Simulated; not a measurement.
# CO on a Mo(110) slab cut from the Im-3m phase: a line through a two-coordinate scan

Method: DFT PBE, scalar-relativistic, plane waves, PAW.

## Step 1: The starting structure

The structure is monoclinic, space group P2 (No. 3). The conventional cell has a = 5.474 Å, b = 22.308 Å, c = 5.474 Å, α = 90.00°, β = 109.47°, γ = 90.00°. Mo (site symmetry 1) has 6 Mo at 2.67 to 2.74 Å as nearest neighbours. Mo (site symmetry 1) has 8 Mo at 2.67 to 2.74 Å as nearest neighbours. Around C (site symmetry 2) lie 1 O at 1.16 Å. O (site symmetry 2) has 1 C at 1.16 Å as nearest neighbours.

Structure file:

```
CELL_PARAMETERS angstrom
5.47404 0.00000 0.00000
-1.82468 5.16098 0.00000
0.00000 0.00000 22.30821
ATOMIC_POSITIONS crystal
Mo 0.25000 0.25000 0.17931
Mo 0.25000 0.75000 0.17931
Mo 0.75000 0.25000 0.17931
Mo 0.75000 0.75000 0.17931
Mo 0.00000 0.00000 0.27587
Mo 0.00000 0.50000 0.27587
Mo 0.50000 0.00000 0.27587
Mo 0.50000 0.50000 0.27587
Mo 0.25000 0.25000 0.37243
Mo 0.25000 0.75000 0.37243
Mo 0.75000 0.25000 0.37243
Mo 0.75000 0.75000 0.37243
C 0.00000 0.75000 0.45805
O 0.00000 0.75000 0.51005
```

This is the start of the line's first point, built on a substrate relaxed beforehand with the same method.

## Step 2: What is varied

Atoms count from 1 in the order of the input.

CO stands on one site of a rigid substrate at a fixed height and bond length while its axis is turned; the height is held at 1.91 Å.

First coordinate, tilt of the C13-O14 axis from the surface normal: 7 values from 0 to 90 °. Second coordinate, azimuth of the C13-O14 axis from the diagonal of the surface cell: 12 values from 0 to 330 °, periodic.

Nothing else is relaxed. Points are written as (first, second).

## Step 3: Point (0°, 0°)

A dipole layer in the vacuum cancels the field that periodic copies would set up if the slab's two faces differ.

input.yaml

```yaml
crystal:
  lattice:
    - [5.4740406976, 0.0, 0.0]
    - [-1.8246802325, 5.1609750636, 0.0]
    - [0.0, 0.0, 22.3082144184]
  atoms:
    - { symbol: Mo, position: [0.25, 0.25, 0.1793061482] }
    - { symbol: Mo, position: [0.25, 0.75, 0.1793061482] }
    - { symbol: Mo, position: [0.75, 0.25, 0.1793061482] }
    - { symbol: Mo, position: [0.75, 0.75, 0.1793061482] }
    - { symbol: Mo, position: [0.0, 0.0, 0.2758696768] }
    - { symbol: Mo, position: [0.0, 0.5, 0.2758696768] }
    - { symbol: Mo, position: [0.5, 0.0, 0.2758696768] }
    - { symbol: Mo, position: [0.5, 0.5, 0.2758696768] }
    - { symbol: Mo, position: [0.25, 0.25, 0.3724284814] }
    - { symbol: Mo, position: [0.25, 0.75, 0.3724284814] }
    - { symbol: Mo, position: [0.75, 0.25, 0.3724284814] }
    - { symbol: Mo, position: [0.75, 0.75, 0.3724284814] }
    - { symbol: C, position: [1.0, 0.75, 0.4580471671] }
    - { symbol: O, position: [1.0, 0.75, 0.5100459501] }
basis:
  ecutwfc: 420
kpoints:
  mp_grid: { grid: [5, 5, 1] }
hamiltonian:
  xc: pbe
scf:
  occupations: { method: gaussian, width: 0.1 }
output:
  forces: true
  eigenvalues: true
efield:
  axis: 3
  dipole_correction: true
  ramp_width: 0.04
```

Command:

```bash
$ dft run input.yaml --threads 4 --pin off --max-ram 12288MiB --backend cpu --events-out ev --progress --plain --runs-dir out
```

What time and memory should one allow on 4 threads of Intel Xeon Platinum 8488C (Sapphire Rapids), shared host?

About 15 s, with a peak of 1.8 GiB.
